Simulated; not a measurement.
# CaO: single points about a listed cell

How do energy, forces, pressure and gap of CaO change under moves of single atoms, distortions that keep the symmetry, other functionals? Each case is one self-consistent run.

Computed with an electronic-structure code (DFT PBEsol, scalar-relativistic, plane waves, PAW, unless a step's input says otherwise).

1 further run of the same task is left out (it didn't finish).

## Step 1: The system as given

The structure is hexagonal, space group P6_3/mmc (No. 194). Conventional cell: a = 3.992 Å, b = 3.992 Å, c = 4.785 Å, α = 90.00°, β = 90.00°, γ = 120.00°. Around Ca (site symmetry -6m2) lie 5 O at 2.30 to 2.39 Å. Around O (site symmetry -6m2) lie 5 Ca at 2.30 to 2.39 Å.

Coordinates:

```cif
data_structure
_symmetry_space_group_name_H-M 'P6_3/mmc'
_symmetry_Int_Tables_number 194
_cell_length_a 3.9920
_cell_length_b 3.9920
_cell_length_c 4.7848
_cell_angle_alpha 90.000
_cell_angle_beta 90.000
_cell_angle_gamma 120.000
_cell_volume 66.03
loop_
_atom_site_label
_atom_site_type_symbol
_atom_site_symmetry_multiplicity
_atom_site_Wyckoff_symbol
_atom_site_fract_x
_atom_site_fract_y
_atom_site_fract_z
_atom_site_occupancy
Ca1 Ca 2 d 0.33333 0.66667 0.75000 1
O1 O 2 c 0.33333 0.66667 0.25000 1
```

The structure comes from the Materials Project (structure only).

## Step 2: A distortion that keeps the symmetry

The change: strain xx, yy, zz, yz, xz, xy = +1.0, +1.0, -2.0, +0.0, +0.0, +0.0 %.

The input, input.yaml:

```yaml
crystal:
  lattice:
    - [4.0336121323, 0.0, 0.0]
    - [-2.0168060661, 3.4932105756, 0.0]
    - [0.0, 0.0, 4.691200691]
  atoms:
    - { symbol: Ca, position: [0.33333333, 0.66666667, 0.75] }
    - { symbol: Ca, position: [0.66666667, 0.33333333, 0.25] }
    - { symbol: O, position: [0.33333333, 0.66666667, 0.25] }
    - { symbol: O, position: [0.66666667, 0.33333333, 0.75] }
basis:
  ecutwfc: 420
kpoints:
  mp_grid: { grid: [9, 9, 6] }
hamiltonian:
  xc: pbesol
scf:
  occupations: { method: gaussian, width: 0.02 }
output:
  forces: true
  stress: true
  eigenvalues: true
```

Run with:

```console
$ dft run input.yaml --threads 1 --pin off --max-ram 1331MiB --backend cpu --events-out ev --progress --plain --runs-dir out
```

Standard output (excerpt; [...] marks lines left out):

```text
Warning: RAYON_NUM_THREADS=1 ignored (pool sized by the plan → 1); use --threads N
[...]
Pseudopotentials: kind: paw
Pseudopotential: Ca, paw, valence charge 10, recommended cutoff 420 eV (normal), Ca.paw
Pseudopotential: O, paw, valence charge 6, recommended cutoff 420 eV (normal), O.paw
Functional definition: PBEsol
[...]
Crystal: 4 atoms, lattice volume = 66.100 Å³
Basis set: ecut = 420 eV, 1299 PW (Γ), exchange–correlation on 54×54×64 points (8 copies of the dense FFT grid, shifted against one another)
Bands: 20, of which v1, the nominal top of the filled ones, is band 16 counted from 1 (15 counted from 0)
Symmetry: 24 space group operations
Space group: P63/mmc (ITA 194), of the structure as read, at distance tolerance 4.0e-5 Å
k-points: 48 of 486
[...]
SCF iter   1: F=—  HF=-4715.849362 eV  |F-HF|=—  |Δ(HF+E_count)|=         —  Δρ=1.35e-2  dr2=1.08e-1  ethr=1.77e-3  ⟨swp⟩=7.3  Hψ=5367  notcnv=0
[...]
SCF iter   7: F=-4715.822252 eV  HF=-4715.822252 eV  |F-HF|=1.50e-8  |Δ(HF+E_count)|=   1.94e-7  Δρ=6.11e-6  dr2=2.59e-8  ethr=3.13e-10  ⟨swp⟩=5.1  Hψ=3956  notcnv=0
[...]
SCF converged after 7 iterations
Free energy (F): -4715.822252 eV
[...]
E sigma→0 (E₀):  -4715.822252 eV
Fermi energy:    7.200787 eV
[...]
--- Forces (eV/Å), atoms counted from 1 ---
  atom   1  Ca     0.00000000    -0.00000000     0.00000000
  atom   2  Ca    -0.00000000     0.00000000    -0.00000000
  atom   3  O     -0.00000000    -0.00000000     0.00000000
  atom   4  O      0.00000000     0.00000000    -0.00000000
[...]
--- Stress (GPa, compression-positive) ---
       -3.262666       0.000000       0.000000
        0.000000      -3.262666       0.000000
        0.000000       0.000000       0.382763
  P = ⅓ Tr σ = -2.0475 GPa (-20.475 kbar)
--- Band table (eV; the first three rows and the last of 48) ---
  k-point 0: bands = ["-31.7392", "-31.5963", "-13.1713", "-12.9420", "-12.9420", "-12.7212", "-12.7212", "-12.5770", "-9.6531", "-9.4690", "4.4840", "4.4840", "4.5494", "4.5494", "4.6847", "5.7290", "8.6726", "11.7231", "11.7231", "13.4934"]
[...]
```

It took 6.4 s on 1 thread of an x86-64 CPU, shared host; peak memory 0.35 GiB.

## Step 3: A single atom displaced

The change: atom 4 (O) moved by 0.38 Å.

input.yaml: that of step 2 with these lines changed.

```diff
@@ -2,5 +2,5 @@
   lattice:
-    - [4.0336121323, 0.0, 0.0]
-    - [-2.0168060661, 3.4932105756, 0.0]
-    - [0.0, 0.0, 4.691200691]
+    - [3.9919758245, 0.0, 0.0]
+    - [-1.9959879122, 3.4571524753, 0.0]
+    - [0.0, 0.0, 4.78484001]
   atoms:
@@ -9,3 +9,3 @@
     - { symbol: O, position: [0.33333333, 0.66666667, 0.25] }
-    - { symbol: O, position: [0.66666667, 0.33333333, 0.75] }
+    - { symbol: O, position: [0.7606051146, 0.33333333, 0.75] }
 basis:
```

Run with:

```console
$ dft run input.yaml --threads 1 --pin off --max-ram 1331MiB --backend cpu --events-out ev --progress --plain --runs-dir out
```

Standard output (excerpt; [...] marks lines left out):

```text
Warning: RAYON_NUM_THREADS=1 ignored (pool sized by the plan → 1); use --threads N
[...]
[... 4 set-up lines as earlier in the session ...]
[...]
Crystal: 4 atoms, lattice volume = 66.035 Å³
Basis set: ecut = 420 eV, 1323 PW (Γ), exchange–correlation on 54×54×64 points (8 copies of the dense FFT grid, shifted against one another)
Bands: 20, of which v1, the nominal top of the filled ones, is band 16 counted from 1 (15 counted from 0)
Symmetry: 2 space group operations
Space group: Pm (ITA 6), of the structure as read, at distance tolerance 4.0e-5 Å
k-points: 164 of 486 (time reversal used)
[...]
SCF iter   8: F=-4715.364301 eV  HF=-4715.364301 eV  |F-HF|=3.10e-9  |Δ(HF+E_count)|=   1.31e-7  Δρ=3.83e-6  dr2=8.81e-9  ethr=3.13e-10  ⟨swp⟩=5.0  Hψ=13181  notcnv=0
[...]
SCF converged after 8 iterations
Free energy (F): -4715.364301 eV
[...]
E sigma→0 (E₀):  -4715.364301 eV
Fermi energy:    7.135949 eV
[...]
--- Forces (eV/Å), atoms counted from 1 ---
  atom   1  Ca     2.19247096     1.03173688     0.00000000
  atom   2  Ca     0.46398468    -0.01002446     0.00000000
  atom   3  O      0.16061088     0.07797642     0.00000000
  atom   4  O     -2.81712155    -1.09969377     0.00000000
[...]
--- Stress (GPa, compression-positive) ---
        2.797064       5.615369       0.000000
        5.615369       1.478779       0.000000
        0.000000       0.000000      -2.493757
  P = ⅓ Tr σ = 0.5940 GPa (5.940 kbar)
--- Band table (eV; the first three rows and the last of 164) ---
  k-point 0: bands = ["-31.7843", "-31.4293", "-13.1595", "-13.0286", "-12.9420", "-12.7669", "-12.6164", "-12.4785", "-9.5720", "-9.3066", "4.3661", "4.5030", "4.5043", "4.5380", "4.8405", "5.6313", "8.6406", "11.8149", "11.9516", "13.0194"]
[...]
```

It took 34 s on 1 thread of an x86-64 CPU, shared host; peak memory 0.49 GiB.

## Step 4: A distortion that keeps the symmetry

What differs from the listed cell: strain xx, yy, zz, yz, xz, xy = +2.7, +2.7, -6.3, +0.0, +0.0, +0.0 %.

The input, input.yaml:

```yaml
crystal:
  lattice:
    - [4.1000386101, 0.0, 0.0]
    - [-2.050019305, 3.5507375928, 0.0]
    - [0.0, 0.0, 4.4837300282]
  atoms:
    - { symbol: Ca, position: [0.33333333, 0.66666667, 0.75] }
    - { symbol: Ca, position: [0.66666667, 0.33333333, 0.25] }
    - { symbol: O, position: [0.33333333, 0.66666667, 0.25] }
    - { symbol: O, position: [0.66666667, 0.33333333, 0.75] }
basis:
  ecutwfc: 420
kpoints:
  mp_grid: { grid: [9, 9, 6] }
hamiltonian:
  xc: pbesol
scf:
  occupations: { method: gaussian, width: 0.02 }
output:
  forces: true
  stress: true
  eigenvalues: true
  populations: true
```

Run with:

```console
$ dft run input.yaml --threads 1 --pin off --max-ram 1331MiB --backend cpu --events-out ev --progress --plain --runs-dir out
```

Standard output (excerpt; [...] marks lines left out):

```text
Warning: RAYON_NUM_THREADS=1 ignored (pool sized by the plan → 1); use --threads N
[...]
[... 4 set-up lines as earlier in the session ...]
[...]
Crystal: 4 atoms, lattice volume = 65.275 Å³
Basis set: ecut = 420 eV, 1275 PW (Γ), exchange–correlation on 60×60×60 points (8 copies of the dense FFT grid, shifted against one another)
Bands: 20, of which v1, the nominal top of the filled ones, is band 16 counted from 1 (15 counted from 0)
[... 2 set-up lines as earlier in the session ...]
k-points: 48 of 486
[...]
SCF iter   1: F=—  HF=-4715.705083 eV  |F-HF|=—  |Δ(HF+E_count)|=         —  Δρ=1.38e-2  dr2=1.12e-1  ethr=1.77e-3  ⟨swp⟩=7.0  Hψ=5241  notcnv=0
[...]
E sigma→0 (E₀):  -4715.676873 eV
Fermi energy:    7.344010 eV
[...]
--- Forces (eV/Å), atoms counted from 1 ---
  atom   1  Ca    -0.00000000     0.00000000     0.00000000
  atom   2  Ca     0.00000000     0.00000000     0.00000000
  atom   3  O     -0.00000000    -0.00000000     0.00000000
  atom   4  O      0.00000000     0.00000000     0.00000000
[...]
--- Stress (GPa, compression-positive) ---
       -3.757269       0.000000       0.000000
        0.000000      -3.757269       0.000000
        0.000000       0.000000      11.044097
  P = ⅓ Tr σ = 1.1765 GPa (11.765 kbar)
--- Band table (eV; the first three rows and the last of 48) ---
  k-point 0: bands = ["-31.5170", "-31.3472", "-12.9754", "-12.7645", "-12.7645", "-12.4901", "-12.4901", "-12.3500", "-9.5790", "-9.4070", "4.5952", "4.5952", "4.6843", "4.6843", "5.1041", "5.9976", "8.6904", "11.8058", "11.8058", "13.9466"]
[...]
--- Löwdin populations: 4 sites ---
  site symbol       q [e]
     0     Ca      8.3371
     1     Ca      8.3371
     2      O      7.3297
     3      O      7.3297
  spilling = 0.020823 (of n_electrons = 32.000000)
```

Run time: 7.6 s. Hardware: 1 thread of an x86-64 CPU, shared host; peak memory 0.35 GiB.

Per atom:

```tsv
atom	Löwdin electrons
Ca1	8.34
Ca2	8.34
O3	7.33
O4	7.33
```

The Löwdin counts miss 0.67 of the 32 electrons, which the atomic orbitals do not span, so they are no charges.

## Step 5: Functional and cell changed: r2SCAN

Against the listed cell: strain xx, yy, zz, yz, xz, xy = +2.7, +2.7, +2.7, +0.0, +0.0, +0.0 %.

input.yaml: that of step 4 with these lines changed.

```diff
@@ -2,5 +2,5 @@
   lattice:
-    - [4.1000386101, 0.0, 0.0]
-    - [-2.050019305, 3.5507375928, 0.0]
-    - [0.0, 0.0, 4.4837300282]
+    - [4.1004378077, 0.0, 0.0]
+    - [-2.0502189038, 3.5510833081, 0.0]
+    - [0.0, 0.0, 4.9148441131]
   atoms:
@@ -11,3 +11,3 @@
 basis:
-  ecutwfc: 420
+  ecutwfc: 500
 kpoints:
@@ -15,3 +15,3 @@
 hamiltonian:
-  xc: pbesol
+  xc: r2scan
 scf:
```

Run with:

```console
$ dft run input.yaml --threads 1 --pin off --max-ram 1331MiB --backend cpu --events-out ev --progress --plain --runs-dir out
```

Standard output (excerpt; [...] marks lines left out):

```text
Warning: RAYON_NUM_THREADS=1 ignored (pool sized by the plan → 1); use --threads N
[...]
[... 1 set-up line as earlier in the session ...]
Pseudopotential: Ca, paw, valence charge 10, recommended cutoff 500 eV (meta_gga), Ca.paw
Pseudopotential: O, paw, valence charge 6, recommended cutoff 500 eV (meta_gga), O.paw
Functional definition: r2SCAN
[...]
Crystal: 4 atoms, lattice volume = 71.565 Å³
Basis set: ecut = 500 eV, 1847 PW (Γ), exchange–correlation on 120×120×144 points (64 copies of the dense FFT grid, shifted against one another)
Bands: 20, of which v1, the nominal top of the filled ones, is band 16 counted from 1 (15 counted from 0)
[... 1 set-up line as earlier in the session ...]
Space group: P63/mmc (ITA 194), of the structure as read, at distance tolerance 4.2e-5 Å
k-points: 48 of 486
[...]
E sigma→0 (E₀):  -4787.642215 eV
Fermi energy:    6.436210 eV
[...]
--- Forces (eV/Å), atoms counted from 1 ---
  atom   1  Ca    -0.00000000    -0.00000000     0.00000000
  atom   2  Ca     0.00000000     0.00000000    -0.00000000
  atom   3  O     -0.00000000    -0.00000000     0.00000000
  atom   4  O      0.00000000     0.00000000    -0.00000000
[...]
--- Stress (GPa, compression-positive) ---
       -6.676373       0.000000      -0.000000
        0.000000      -6.676373       0.000000
       -0.000000       0.000000      -7.522385
  P = ⅓ Tr σ = -6.9584 GPa (-69.584 kbar)
--- Band table (eV; the first three rows and the last of 48) ---
  k-point 0: bands = ["-34.6532", "-34.5640", "-15.0114", "-14.8398", "-14.8398", "-14.6931", "-14.6931", "-14.5848", "-11.4600", "-11.2873", "3.6565", "3.6867", "3.6867", "3.7807", "3.7807", "4.7785", "8.0940", "11.3562", "11.3562", "12.6503"]
[...]
--- Löwdin populations: 4 sites ---
  site symbol       q [e]
     0     Ca      8.3330
     1     Ca      8.3330
     2      O      7.3641
     3      O      7.3641
  spilling = 0.018934 (of n_electrons = 32.000000)
```

Run time: 20 s. Hardware: 1 thread of an x86-64 CPU, shared host; peak memory 0.51 GiB.

By site:

```tsv
atom	Löwdin electrons
Ca1	8.33
Ca2	8.33
O3	7.36
O4	7.36
```

The Löwdin counts miss 0.61 of the 32 electrons, which the atomic orbitals do not span, so they are no charges.

## Step 6: Changing settings: ecutwfc 350 eV

input.yaml: that of step 5 with these lines changed.

```diff
@@ -11,3 +11,3 @@
 basis:
-  ecutwfc: 500
+  ecutwfc: "350 eV"
 kpoints:
@@ -20,4 +20,3 @@
   forces: true
+  eigenvalues: true
   stress: true
-  eigenvalues: true
-  populations: true
```

Run with:

```console
$ dft run input.yaml --threads 1 --pin off --max-ram 1331MiB --backend cpu --events-out ev --progress --plain --runs-dir out
```

Standard output:

```text
Warning: basis.ecutwfc = 350 eV is below the records' recommended 500 eV, and the density's cutoff is lower with it unless basis.ecutrho_ratio is high enough to keep the records' density cutoff: compare with a run at a higher cutoff
Warning: RAYON_NUM_THREADS=1 ignored (pool sized by the plan → 1); use --threads N
Engine: dft, x86_64-unknown-linux-gnu
[... 4 set-up lines as earlier in the session ...]
  parameter k0 = 0.174
  parameter k1 = 0.065
  parameter a1 = 4.9479
  exchange = r2scan_x(k0 = k0, k1 = k1, a1 = a1)
  correlation = r2scan_c
Crystal: 4 atoms, lattice volume = 71.565 Å³
Basis set: ecut = 350 eV, 1059 PW (Γ), exchange–correlation on 108×108×120 points (64 copies of the dense FFT grid, shifted against one another)
Bands: 20, of which v1, the nominal top of the filled ones, is band 16 counted from 1 (15 counted from 0)
[... 2 set-up lines as earlier in the session ...]
k-points: 48 of 486
Non-local potential: Ca, projectors of the file, l = 0: 3, l = 1: 2, l = 2: 2
Non-local potential: O, projectors of the file, l = 0: 2, l = 1: 2, l = 2: 1
PAW form: soft (Blöchl's): semilocal exchange-correlation on the pseudo side does not see the compensation charge
PAW frozen core: Ca, regenerated for the run's functional (the file was generated under x = pbe(κ = 0.804, μ = 0.2195149727645171), c = pbe(β = 0.06672455060314922))
PAW frozen core: O, regenerated for the run's functional (the file was generated under x = pbe(κ = 0.804, μ = 0.2195149727645171), c = pbe(β = 0.06672455060314922))
PAW one-centre angular grid: Ca, 302 points (default); XC on 160 Gauss nodes
PAW one-centre angular grid: O, 302 points (default); XC on 160 Gauss nodes
Initial density: superposition of atomic densities (neutral atoms: chi_scale 0, normalization atom), corrected by the library's trained network
Initial wavefunctions: pseudopotential atomic-orbital guess
Functional: x = r2scan, c = r2scan; τ floored in thin density (d = 2e-4 eV/Å³)
SCF iter   1: F=—  HF=-4787.343463 eV  |F-HF|=—  |Δ(HF+E_count)|=         —  Δρ=9.09e-3  dr2=5.94e-2  dr2_τ=1.01e-1  ethr=1.77e-3  ⟨swp⟩=7.4  Hψ=5428  notcnv=0
preconditioner: auto → Resta (q_TF=auto, 2.386 Å⁻¹)  ε∞=2.7  [insulator: Δε(μ)=3.507 eV  Ē_g=17.598 eV  σ=0.020 eV  W_gap=1.00  n_scr=20 (ndim 8)  ℏωp=23.2 eV  f_vac=0.122  D(μ)=0.00/eV (n_scr^D=0)  ε∞_Penn≈2.7]
SCF iter   2: F=—  HF=-4787.487660 eV  |F-HF|=—  |Δ(HF+E_count)|=   1.44e-1  Δρ=5.61e-3  dr2=7.51e-3  dr2_τ=2.81e-3  ethr=1.86e-4  ⟨swp⟩=3.7  Hψ=2367  notcnv=0
SCF iter   3: F=—  HF=-4787.486736 eV  |F-HF|=—  |Δ(HF+E_count)|=   9.24e-4  Δρ=2.07e-3  dr2=2.19e-3  dr2_τ=2.05e-4  ethr=2.35e-5  ⟨swp⟩=2.0  Hψ=1457  notcnv=0
SCF iter   4: F=—  HF=-4787.486490 eV  |F-HF|=—  |Δ(HF+E_count)|=   2.46e-4  Δρ=3.78e-4  dr2=6.19e-5  dr2_τ=1.22e-5  ethr=6.84e-6  ⟨swp⟩=3.0  Hψ=1889  notcnv=0
SCF iter   5: F=—  HF=-4787.486515 eV  |F-HF|=—  |Δ(HF+E_count)|=   2.51e-5  Δρ=6.08e-5  dr2=2.86e-6  dr2_τ=2.28e-7  ethr=1.93e-7  ⟨swp⟩=3.0  Hψ=1664  notcnv=0
SCF iter   6: F=—  HF=-4787.486517 eV  |F-HF|=—  |Δ(HF+E_count)|=   2.07e-6  Δρ=1.08e-5  dr2=1.31e-7  dr2_τ=9.37e-9  ethr=8.93e-9  ⟨swp⟩=2.7  Hψ=1687  notcnv=0
SCF iter   7: F=-4787.486517 eV  HF=-4787.486517 eV  |F-HF|=8.90e-10  |Δ(HF+E_count)|=   4.08e-8  Δρ=2.56e-6  dr2=8.29e-9  dr2_τ=2.79e-10  ethr=3.13e-10  ⟨swp⟩=5.2  Hψ=3922  notcnv=0
SCF 1 converged in 7 iterations: F = -4787.486517 eV  dr2 = 8.29e-9
SCF converged after 7 iterations
Free energy (F): -4787.486517 eV
Harris-Foulkes:  -4787.486517 eV  (|F-HF|=8.90e-10)
Internal energy: -4787.486517 eV  (E = F + TS)
E sigma→0 (E₀):  -4787.486517 eV
Fermi energy:    6.438101 eV
--- Per-component energies (eV) ---
  E_band       = -315.966760
  E_kinetic    = 910.046913
  E_local      = -2252.566372  (includes V_loc(G=0)·N_el)
  E_nonlocal   = 218.611649
  E_hartree    = 784.337494
  E_xc         = -422.988824
  E_vxc        = -603.881274  (∫ρ·V_xc dr)
  E_paw        = -2046.130934  (= ΣΔE_a)
  E_vpaw       = -194.690180  (= ΣTr[D̂ρ^β])
  E_aug_tail   = 0.006111  (compensation charges beyond the density's cutoff)
  E_vtau       = 37.828686  (kinetic-family band-sum trace: ∫τ·v_τ [+ j·A + Jᵃ·Aᵃ] dr)
  E_ewald      = -1978.297342
  E_core_change = -0.505212  (= ΣΔE_core)
  E_smearing   = -0.000000  (= −TS)
  E_closure    = -0.000000  (closes the sum)
  Σ components = -4787.486517   (vs F -4787.486517, Δ=0.00e0)
--- Forces (eV/Å), atoms counted from 1 ---
  atom   1  Ca    -0.00000000    -0.00000000     0.00000000
  atom   2  Ca     0.00000000     0.00000000    -0.00000000
  atom   3  O     -0.00000000    -0.00000000     0.00000000
  atom   4  O      0.00000000     0.00000000    -0.00000000
  max |Σ_I F_I| component: 2.78e-17 eV/Å
--- Stress (GPa, compression-positive) ---
       -6.674040       0.000000       0.000000
        0.000000      -6.674040       0.000000
        0.000000       0.000000      -7.577655
  P = ⅓ Tr σ = -6.9752 GPa (-69.752 kbar)
--- Band table (eV; the first three rows and the last of 48) ---
  k-point 0: bands = ["-34.6567", "-34.5674", "-15.0135", "-14.8417", "-14.8417", "-14.6951", "-14.6951", "-14.5869", "-11.4760", "-11.3044", "3.6530", "3.6852", "3.6852", "3.7836", "3.7836", "4.7837", "8.0925", "11.3558", "11.3558", "12.6474"]
  k-point 1: bands = ["-34.6506", "-34.5733", "-15.0239", "-14.8317", "-14.8317", "-14.7048", "-14.7048", "-14.6634", "-11.3804", "-11.2410", "3.5288", "3.6695", "3.6695", "3.7496", "3.7496", "4.4091", "8.3837", "11.5896", "11.5896", "12.0507"]
  k-point 2: bands = ["-34.6341", "-34.5894", "-15.0248", "-14.8255", "-14.8046", "-14.8046", "-14.7313", "-14.7313", "-11.1912", "-11.1201", "3.3195", "3.6417", "3.6417", "3.6836", "3.6836", "3.7529", "9.0356", "10.9453", "12.1823", "12.1823"]
  k-point 47: bands = ["-34.6017", "-34.6017", "-15.3774", "-15.3774", "-14.8376", "-14.8376", "-14.6151", "-14.6151", "-10.6734", "-10.6734", "2.9740", "2.9740", "3.8801", "3.8801", "3.9925", "3.9925", "9.8758", "9.8758", "12.5617", "12.5617"]
```

It took 10 s on 1 thread of an x86-64 CPU, shared host; peak memory 0.43 GiB.

```tsv
run	ending	energy change	pressure (GPa)	gap (eV)	force (eV/Å)	cycles	time
step 5	converged	0	-7.0	3.32	0.00	7	20 s
variant	converged	+38.9 meV/atom	-7.0	3.31	0.00	7	10 s
```

Changing the cutoff moves the energy by +38.9 meV/atom. The lower cutoff gives the higher energy: the smaller basis describes the state less well. The log warns that the cutoff is under what these potentials recommend, so the shift is basis error. Cost: 10 s against 20 s. These settings are too coarse to quote as the system's properties.

## Step 7: All points side by side

| step | case | energy (meV/atom) | pressure (GPa) | largest force (eV/Å) | gap on the mesh (eV) |
| --- | --- | --- | --- | --- | --- |
| 2 | a distortion that keeps the symmetry | +0.0 | -2.0 | 0.00 | 2.94 |
| 3 | a single atom displaced | +114.5 | 0.6 | 3.02 | 3.01 |
| 4 | a distortion that keeps the symmetry | +36.3 | 1.2 | 0.00 | 2.69 |
| 5 | functional and cell changed: r2SCAN | n/a | -7.0 | 0.00 | 3.32 |

Energies are counted from step 2, with the smearing taken to zero. Other atoms or functionals have another zero of energy (n/a). 

**Reading.** Among the distorted cells of the listed formula and level the largest force, 3.02 eV/Å, acts on O4 in step 3. Among the distorted cells of the listed formula and level the gap runs from 2.69 eV to 3.01 eV.

These are semilocal Kohn-Sham gaps, which aren't the measured quantity. Such gaps usually fall short of the measured ones.
